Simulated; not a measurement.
# C₅H₄Cl₂F₄O₂Ti: one molecule under many settings

Aim: run C₅H₄Cl₂F₄O₂Ti under a spread of inputs, and see what each costs and gives.

The runs use an electronic-structure code, Gaussian basis; the settings change from run to run.

## Step 1: The relaxed structure

The structure was relaxed beforehand with PBE0-D4 in a triple-zeta def2 set.

SMILES `CC1=CC(C(F)(F)F)=[O+][Ti-]([F])([Cl])([Cl])[O]1`, 18 atoms, charge 0, spin multiplicity 1.

Atoms are counted from 1 here; the program's logs count them from 0.

Bond lengths: C1–C2 1.486 Å, C1–H15 1.093 Å, C1–H16 1.088 Å, C1–H17 1.093 Å, C2–C3 1.382 Å, C2–O14 1.285 Å, C3–C4 1.394 Å, C3–H18 1.079 Å, C4–C5 1.539 Å, C4–O9 1.245 Å, C5–F6 1.336 Å, C5–F7 1.318 Å, C5–F8 1.336 Å, O9–Ti10 2.072 Å, Ti10–F11 1.743 Å, Ti10–Cl12 2.215 Å, Ti10–Cl13 2.189 Å, Ti10–O14 1.918 Å. Angles: C2–C1–H15 109.0°, C2–C1–H16 112.1°, C2–C1–H17 109.0°, H15–C1–H16 109.8°, H15–C1–H17 106.9°, H16–C1–H17 109.8°, C1–C2–C3 122.1°, C1–C2–O14 115.3°, C3–C2–O14 122.6°, C2–C3–C4 119.7°, C2–C3–H18 120.3°, C4–C3–H18 120.0°, C3–C4–C5 117.5°, C3–C4–O9 126.1°, C5–C4–O9 116.4°, C4–C5–F6 109.8°, C4–C5–F7 111.9°, C4–C5–F8 109.9° and more.

## Step 2: PBEsol/pcseg-2

This run has a grid of angular degree 47, finite nuclei, D4 dispersion, the search for lower states set to full.

in.yaml reads:

```yaml
crystal:
  periodic: [false, false, false]
  atoms:
    - {symbol: C, position_ang: [-1.090092, -1.248514, 2.158495]}
    - {symbol: C, position_ang: [-0.389250, -0.642443, 0.996169]}
    - {symbol: C, position_ang: [-1.010547, 0.257020, 0.150679]}
    - {symbol: C, position_ang: [-0.316259, 0.770091, -0.943705]}
    - {symbol: C, position_ang: [-1.065444, 1.747205, -1.867740]}
    - {symbol: F, position_ang: [-1.456068, 2.818711, -1.171404]}
    - {symbol: F, position_ang: [-0.312546, 2.147201, -2.872520]}
    - {symbol: F, position_ang: [-2.160598, 1.160339, -2.359910]}
    - {symbol: O, position_ang: [0.860425, 0.507285, -1.254461]}
    - {symbol: Ti, position_ang: [2.314898, -0.630607, -0.315240]}
    - {symbol: F, position_ang: [2.562387, -1.297704, -1.906513]}
    - {symbol: Cl, position_ang: [3.568364, -2.083623, 0.790967]}
    - {symbol: Cl, position_ang: [3.396813, 1.221884, 0.119218]}
    - {symbol: O, position_ang: [0.828560, -1.017825, 0.833522]}
    - {symbol: H, position_ang: [-1.078410, -2.336301, 2.054038]}
    - {symbol: H, position_ang: [-2.116152, -0.897474, 2.246482]}
    - {symbol: H, position_ang: [-0.537584, -1.011252, 3.070987]}
    - {symbol: H, position_ang: [-2.035898, 0.547309, 0.322737]}
basis:
  gaussian: {orbitals: pcseg-2, final_grid: {core_spheres: 20, valence_spheres: 16, degree: 47}, nuclear_model: gaussian}
hamiltonian: {xc: {name: PBEsol}, dispersion: d4}
scf: {lower_state_search: full}
```

On the command line:

```
> dft run in.yaml --threads 11 --pin off --events-out ev --progress --plain --max-ram 110592MiB --backend cuda --devices 0, --max-vram 75GiB
```

The log of the run:

```text
Functional definition: PBEsol
  name "PBEsol"
  cite "Perdew et al., Phys. Rev. Lett. 100, 136406 (2008) doi:10.1103/PhysRevLett.100.136406"
  cite "Perdew, Burke & Ernzerhof, Phys. Rev. Lett. 77, 3865 (1996) doi:10.1103/PhysRevLett.77.3865"
  parent pbesol
  exchange = pbesol_x
  correlation = pbesol_c
2913 factors; their error is unknown
mean field evaluation 1: about -68205.9538 eV, gradient 9.7e1 eV
mean field evaluation 2: about -68066.5092 eV, gradient 2.8e2 eV
mean field evaluation 4: about -68204.0900 eV, gradient 1.1e2 eV
mean field evaluation 8: about -68224.1754 eV, gradient 5.5e-1 eV
mean field evaluation 16: about -68121.4057 eV, gradient 1.9e2 eV
mean field evaluation 32: about -68197.6008 eV, gradient 1.4e2 eV
mean field evaluation 64: about -68224.0967 eV, gradient 6.2e0 eV
mean field -68224.04504043 eV, -2507.1874113171 hartree, gradient 1.2e-5 eV, S^2 0.000000; 3 other end points of the search recorded, 0 dependent functions left out
reference -68224.04509924 eV, -2507.1874134784 hartree; 71, 71 occupied and 439, 439 virtual orbitals, 2913 factors
Total energy: -68224.29838657 eV, -2507.1967216161 hartree
```

Run time: 3.7 s. Hardware: 1 × H100 with 11 threads of AMD EPYC 7R13, shared host; peak host memory 1.2 GiB.

## Step 3: wPBEh/def2-TZVP

Options: density fitting with def2-universal-jkfit, the search for lower states set to full.

Changes to in.yaml since step 2:

```diff
@@ -22,4 +22,5 @@
 basis:
-  gaussian: {orbitals: pcseg-2, final_grid: {core_spheres: 20, valence_spheres: 16, degree: 47}, nuclear_model: gaussian}
-hamiltonian: {xc: {name: PBEsol}, dispersion: d4}
+  gaussian: {orbitals: def2-TZVP, fitting: {mean_field: def2-universal-jkfit}}
+hamiltonian: {xc: {name: wPBEh}}
 scf: {lower_state_search: full}
+output: {forces: true}
```

Same command.

The log of the run:

```text
Functional definition: wPBEh
  name "wPBEh"
  cite "Heyd, Scuseria & Ernzerhof, J. Chem. Phys. 118, 8207 (2003) doi:10.1063/1.1564060"
  cite "Krukau, Vydrov, Izmaylov & Scuseria, J. Chem. Phys. 125, 224106 (2006) doi:10.1063/1.2404663"
  cite "Heyd & Scuseria, J. Chem. Phys. 120, 7274 (2004) doi:10.1063/1.1668634"
  cite "Ernzerhof & Perdew, J. Chem. Phys. 109, 3313 (1998) doi:10.1063/1.476928"
  cite "Perdew, Burke & Ernzerhof, Phys. Rev. Lett. 77, 3865 (1996) doi:10.1103/PhysRevLett.77.3865"
  parent pbe
  parameter a = 0.25
  parameter omega = 0.11/bohr
  exchange = wpbe_x - a*pbe_x_sr(omega) + a*exact_x_sr(omega)
  correlation = pbe_c
1429 factors; integrals over basis functions are off by at most 1.6e0 eV
1429 factors; integrals over basis functions are off by at most 1.8e-7 eV
mean field evaluation 1: about -68344.1724 eV, gradient 9.0e1 eV
mean field evaluation 2: about -68344.1787 eV, gradient 9.0e1 eV
mean field evaluation 4: about -68347.4223 eV, gradient 7.5e1 eV
mean field evaluation 8: about -68358.1745 eV, gradient 2.1e0 eV
mean field evaluation 16: about -68358.1832 eV, gradient 1.3e-3 eV
mean field evaluation 32: about -68358.1199 eV, gradient 5.4e0 eV
mean field evaluation 64: about -68358.1832 eV, gradient 3.8e-4 eV
mean field -68358.18320109 eV, -2512.1168977991 hartree, gradient 8.2e-5 eV, S^2 0.000000; 3 other end points of the search recorded, 0 dependent functions left out
the calculation of the forces begins
reference -68358.18326104 eV, -2512.1169000024 hartree; 71, 71 occupied and 413, 413 virtual orbitals, 1429 factors
Total energy: -68358.18326104 eV, -2512.1169000024 hartree
Atom 0 at    -1.090092    -1.248514     2.158495 Å, force    -0.014559    -0.007531     0.014634 eV/Å
Atom 1 at    -0.389250    -0.642443     0.996169 Å, force    -0.023655    -0.009528     0.024936 eV/Å
Atom 2 at    -1.010547     0.257020     0.150679 Å, force    -0.010203     0.001032    -0.000678 eV/Å
Atom 3 at    -0.316259     0.770091    -0.943705 Å, force    -0.025729     0.014510    -0.011189 eV/Å
Atom 4 at    -1.065444     1.747205    -1.867740 Å, force     0.022121    -0.024516     0.019469 eV/Å
Atom 5 at    -1.456068     2.818711    -1.171404 Å, force    -0.020914     0.048750     0.022469 eV/Å
Atom 6 at    -0.312546     2.147201    -2.872520 Å, force     0.021475     0.020583    -0.042700 eV/Å
Atom 7 at    -2.160598     1.160339    -2.359910 Å, force    -0.048126    -0.018059    -0.024948 eV/Å
Atom 8 at     0.860425     0.507285    -1.254461 Å, force     0.005238     0.001112    -0.010916 eV/Å
Atom 9 at     2.314898    -0.630607    -0.315240 Å, force     0.024529     0.018481     0.042383 eV/Å
Atom 10 at     2.562387    -1.297704    -1.906513 Å, force     0.020508    -0.037896    -0.093966 eV/Å
Atom 11 at     3.568364    -2.083623     0.790967 Å, force     0.035018    -0.036222     0.018203 eV/Å
Atom 12 at     3.396813     1.221884     0.119218 Å, force     0.044136     0.045147     0.008668 eV/Å
Atom 13 at     0.828560    -1.017825     0.833522 Å, force    -0.028756    -0.012034     0.026371 eV/Å
Atom 14 at    -1.078410    -2.336301     2.054038 Å, force    -0.003480     0.006976     0.005895 eV/Å
Atom 15 at    -2.116152    -0.897474     2.246482 Å, force     0.006655    -0.005254     0.003833 eV/Å
Atom 16 at    -0.537584    -1.011252     3.070987 Å, force    -0.007556    -0.004238    -0.002010 eV/Å
Atom 17 at    -2.035898     0.547309     0.322737 Å, force     0.003298    -0.001312    -0.000452 eV/Å
Dipole moment:    -1.062655    -0.057381     0.599046 e Å
```

Run time: 4.1 s. Hardware: 1 × H100 with 11 threads of AMD EPYC 7R13, shared host; peak host memory 1.1 GiB.

Largest force 0.103 eV/Å, dipole 5.87 D.

## Step 4: wB97X-V/def2-TZVPP

This run has density fitting with def2-universal-jkfit, a grid of angular degree 11.

Changes to in.yaml since step 3:

```diff
@@ -22,5 +22,3 @@
 basis:
-  gaussian: {orbitals: def2-TZVP, fitting: {mean_field: def2-universal-jkfit}}
-hamiltonian: {xc: {name: wPBEh}}
-scf: {lower_state_search: full}
-output: {forces: true}
+  gaussian: {orbitals: def2-TZVPP, fitting: {mean_field: def2-universal-jkfit}, final_grid: {core_spheres: 5, valence_spheres: 4, degree: 11}}
+hamiltonian: {xc: {name: wB97X-V}}
```

Launched as before.

The log of the run:

```text
Functional definition: wB97X-V
  name "wB97X-V"
  cite "Mardirossian & Head-Gordon, Phys. Chem. Chem. Phys. 16, 9904 (2014) doi:10.1039/C3CP54374A"
  cite "Becke, J. Chem. Phys. 107, 8554 (1997) doi:10.1063/1.475007"
  cite "Vydrov & Van Voorhis, J. Chem. Phys. 133, 244103 (2010) doi:10.1063/1.3521275"
  parameter omega = 0.3/bohr
  parameter cx = 0.167
  parameter cx1 = 0.603
  parameter cx2 = 1.194
  parameter css0 = 0.556
  parameter css1 = -0.257
  parameter cos0 = 1.219
  parameter cos1 = -1.850
  parameter b = 6.0
  parameter c = 0.01
  exchange = spin_sum(e_x_unif_sr(omega)*poly(b97_u_x, 1 - cx, cx1, cx2)) + cx*exact_x_sr(omega) + exact_x_lr(omega)
  correlation = spin_sum(e_c_pw_same_spin*poly(b97_u_same, css0, css1))
      + integral(e_c_pw_opposite_spin*poly(b97_u_opposite, cos0, cos1)) + vv10(b, c)
1429 factors; integrals over basis functions are off by at most 1.6e0 eV
1429 factors; integrals over basis functions are off by at most 5.8e-7 eV
mean field evaluation 1: about -68361.7502 eV, gradient 8.9e1 eV
mean field evaluation 2: about -68309.2710 eV, gradient 2.3e2 eV
mean field evaluation 4: about -68375.1790 eV, gradient 1.6e1 eV
mean field evaluation 8: about -68375.6374 eV, gradient 1.1e-1 eV
mean field evaluation 16: about -68375.6722 eV, gradient 7.5e-3 eV
mean field -68375.67221094 eV, -2512.7596070569 hartree, gradient 2.5e-5 eV, S^2 0.000000; 0 other end points of the search recorded, 0 dependent functions left out
reference -68375.67220874 eV, -2512.7596069760 hartree; 71, 71 occupied and 474, 474 virtual orbitals, 1429 factors
Total energy: -68375.67220874 eV, -2512.7596069760 hartree
```

Wall time 2.4 s (1 × H100 with 11 threads of AMD EPYC 7R13, shared host); peak host memory 1 GiB.

## Step 5: BHLYP/ANO-RCC-VTZP

This run has multiplicity 3, atoms shaken by 0.15 Å, finite nuclei.

in.yaml reads:

```yaml
crystal:
  periodic: [false, false, false]
  atoms:
    - {symbol: C, position_ang: [-1.158811, -1.125428, 2.243102]}
    - {symbol: C, position_ang: [-0.091515, -0.692670, 1.199342]}
    - {symbol: C, position_ang: [-0.928398, -0.118384, 0.054080]}
    - {symbol: C, position_ang: [-0.611049, 0.856784, -1.056986]}
    - {symbol: C, position_ang: [-1.073318, 1.713655, -1.813557]}
    - {symbol: F, position_ang: [-1.459317, 2.593209, -1.182150]}
    - {symbol: F, position_ang: [-0.407759, 2.211143, -2.704449]}
    - {symbol: F, position_ang: [-2.092652, 1.163096, -2.287543]}
    - {symbol: O, position_ang: [0.612176, 0.649043, -1.195900]}
    - {symbol: Ti, position_ang: [2.461952, -0.802553, -0.315370]}
    - {symbol: F, position_ang: [2.625705, -1.343808, -1.908657]}
    - {symbol: Cl, position_ang: [3.482316, -2.138520, 0.623635]}
    - {symbol: Cl, position_ang: [3.429790, 1.183877, -0.020682]}
    - {symbol: O, position_ang: [0.849724, -1.211684, 0.898187]}
    - {symbol: H, position_ang: [-0.974567, -2.428388, 1.974293]}
    - {symbol: H, position_ang: [-2.174123, -0.754024, 2.445859]}
    - {symbol: H, position_ang: [-0.601510, -1.082460, 3.094308]}
    - {symbol: H, position_ang: [-1.888459, 0.627169, 0.319261]}
basis:
  gaussian: {orbitals: ANO-RCC-VTZP, nuclear_model: gaussian}
magnetization: {spin_polarized: true, initial_magnetization: 2}
hamiltonian: {xc: {name: BHLYP}}
```

Same command.

The log of the run:

```text
Functional definition: BHLYP
  name "BHLYP"
  cite "Becke, J. Chem. Phys. 98, 1372 (1993) doi:10.1063/1.464304"
  cite "Becke, Phys. Rev. A 38, 3098 (1988) doi:10.1103/PhysRevA.38.3098"
  cite "Lee, Yang & Parr, Phys. Rev. B 37, 785 (1988) doi:10.1103/PhysRevB.37.785"
  parameter a = 0.5
  exchange = (1 - a)*b88_x + a*exact_x
  correlation = lyp_c
4498 factors; their error is unknown
mean field evaluation 1: about -68562.3678 eV, gradient 6.0e1 eV
mean field evaluation 2: about -68385.8832 eV, gradient 2.4e2 eV
mean field evaluation 4: about -68574.5343 eV, gradient 1.4e1 eV
mean field evaluation 8: about -68575.4739 eV, gradient 1.2e0 eV
mean field evaluation 16: about -68576.2839 eV, gradient 1.1e0 eV
mean field evaluation 32: about -68576.7803 eV, gradient 1.2e-5 eV
mean field -68576.78030781 eV, -2520.1501933010 hartree, gradient 1.1e-5 eV, S^2 2.049863; 6 other end points of the search recorded, 0 dependent functions left out
reference -68576.78060014 eV, -2520.1502040439 hartree; 72, 70 occupied and 441, 443 virtual orbitals, 4498 factors
Total energy: -68576.78060014 eV, -2520.1502040439 hartree
Relativity: scalar
```

Wall time 14 s (1 × H100 with 11 threads of AMD EPYC 7R13, shared host); peak host memory 2.1 GiB.

⟨S²⟩ 2.050.

## Step 6: rPW86-PBE/cc-pVDZ

Options: charge +1, multiplicity 2, D3(BJ) with three-body dispersion, the search for lower states set to off.

in.yaml reads:

```yaml
crystal:
  periodic: [false, false, false]
  atoms:
    - {symbol: C, position_ang: [-1.090092, -1.248514, 2.158495]}
    - {symbol: C, position_ang: [-0.389250, -0.642443, 0.996169]}
    - {symbol: C, position_ang: [-1.010547, 0.257020, 0.150679]}
    - {symbol: C, position_ang: [-0.316259, 0.770091, -0.943705]}
    - {symbol: C, position_ang: [-1.065444, 1.747205, -1.867740]}
    - {symbol: F, position_ang: [-1.456068, 2.818711, -1.171404]}
    - {symbol: F, position_ang: [-0.312546, 2.147201, -2.872520]}
    - {symbol: F, position_ang: [-2.160598, 1.160339, -2.359910]}
    - {symbol: O, position_ang: [0.860425, 0.507285, -1.254461]}
    - {symbol: Ti, position_ang: [2.314898, -0.630607, -0.315240]}
    - {symbol: F, position_ang: [2.562387, -1.297704, -1.906513]}
    - {symbol: Cl, position_ang: [3.568364, -2.083623, 0.790967]}
    - {symbol: Cl, position_ang: [3.396813, 1.221884, 0.119218]}
    - {symbol: O, position_ang: [0.828560, -1.017825, 0.833522]}
    - {symbol: H, position_ang: [-1.078410, -2.336301, 2.054038]}
    - {symbol: H, position_ang: [-2.116152, -0.897474, 2.246482]}
    - {symbol: H, position_ang: [-0.537584, -1.011252, 3.070987]}
    - {symbol: H, position_ang: [-2.035898, 0.547309, 0.322737]}
basis:
  gaussian: {orbitals: cc-pVDZ}
total_charge: 1
magnetization: {spin_polarized: true, initial_magnetization: 1}
hamiltonian: {xc: {name: rPW86-PBE}, dispersion: d3bjatm}
scf: {lower_state_search: off}
output: {forces: true}
```

On the command line:

```
> dft run in.yaml --threads 11 --pin off --events-out ev --progress --plain --max-ram 110592MiB --backend cpu
```

The log of the run:

```text
Functional definition: rPW86-PBE
  name "rPW86-PBE"
  cite "Murray, Lee & Langreth, J. Chem. Theory Comput. 5, 2754 (2009) doi:10.1021/ct900365q"
  cite "Perdew, Burke & Ernzerhof, Phys. Rev. Lett. 77, 3865 (1996) doi:10.1103/PhysRevLett.77.3865"
  parent pbe
  exchange = rpw86_x
  correlation = pbe_c
these checks for a lower state are left out or cut short: stability, starts, cluster_reference, orbital_swaps, neighbouring_geometries, increment
2939 factors; their error is unknown
mean field evaluation 1: about -68412.0778 eV, gradient 8.7e1 eV
mean field evaluation 2: about -68177.2074 eV, gradient 2.2e2 eV
mean field evaluation 4: about -68397.8461 eV, gradient 1.2e2 eV
mean field evaluation 8: about -68435.4991 eV, gradient 4.7e1 eV
mean field evaluation 16: about -68444.1849 eV, gradient 1.3e-4 eV
mean field -68444.18491766 eV, -2515.2774025893 hartree, gradient 2.5e-6 eV, S^2 0.755775; 0 other end points of the search recorded, 0 dependent functions left out
the calculation of the forces begins
reference -68444.18511355 eV, -2515.2774097882 hartree; 71, 70 occupied and 182, 183 virtual orbitals, 2939 factors
Total energy: -68444.80009404 eV, -2515.3000099042 hartree
Atom 0 at    -1.090092    -1.248514     2.158495 Å, force    -0.147007     0.259659    -0.321192 eV/Å
Atom 1 at    -0.389250    -0.642443     0.996169 Å, force     0.000045    -1.411259     1.872611 eV/Å
Atom 2 at    -1.010547     0.257020     0.150679 Å, force    -0.732301     0.431915    -0.195533 eV/Å
Atom 3 at    -0.316259     0.770091    -0.943705 Å, force    -0.665411     1.102332    -1.249675 eV/Å
Atom 4 at    -1.065444     1.747205    -1.867740 Å, force     0.044500     0.166905    -0.232337 eV/Å
Atom 5 at    -1.456068     2.818711    -1.171404 Å, force    -0.236909     0.837368     0.981159 eV/Å
Atom 6 at    -0.312546     2.147201    -2.872520 Å, force     0.935283     0.196851    -0.822044 eV/Å
Atom 7 at    -2.160598     1.160339    -2.359910 Å, force    -0.932045    -0.869980    -0.206069 eV/Å
Atom 8 at     0.860425     0.507285    -1.254461 Å, force     1.034881    -0.075912    -0.268551 eV/Å
Atom 9 at     2.314898    -0.630607    -0.315240 Å, force     0.661128    -0.199367    -0.607421 eV/Å
Atom 10 at     2.562387    -1.297704    -1.906513 Å, force    -0.022938    -0.115868    -0.275006 eV/Å
Atom 11 at     3.568364    -2.083623     0.790967 Å, force     0.384237    -0.270453     0.345590 eV/Å
Atom 12 at     3.396813     1.221884     0.119218 Å, force     0.185410     0.330167     0.120248 eV/Å
Atom 13 at     0.828560    -1.017825     0.833522 Å, force     0.146870    -0.206629     0.237833 eV/Å
Atom 14 at    -1.078410    -2.336301     2.054038 Å, force     0.034763    -0.536671     0.008415 eV/Å
Atom 15 at    -2.116152    -0.897474     2.246482 Å, force    -0.453196     0.127949     0.073917 eV/Å
Atom 16 at    -0.537584    -1.011252     3.070987 Å, force     0.284473     0.059238     0.454309 eV/Å
Atom 17 at    -2.035898     0.547309     0.322737 Å, force    -0.521782     0.173756     0.083746 eV/Å
Dipole moment:    -0.878202    -0.327427     1.061499 e Å
Checks for a lower state left out: stability, starts, cluster_reference, orbital_swaps, neighbouring_geometries, increment
```

Run time: 8 s. Hardware: 11 threads of AMD EPYC 7R13, shared host; peak memory 0.82 GiB.

Largest force 2.345 eV/Å, ⟨S²⟩ 0.756.

[end of part 1 of 2]
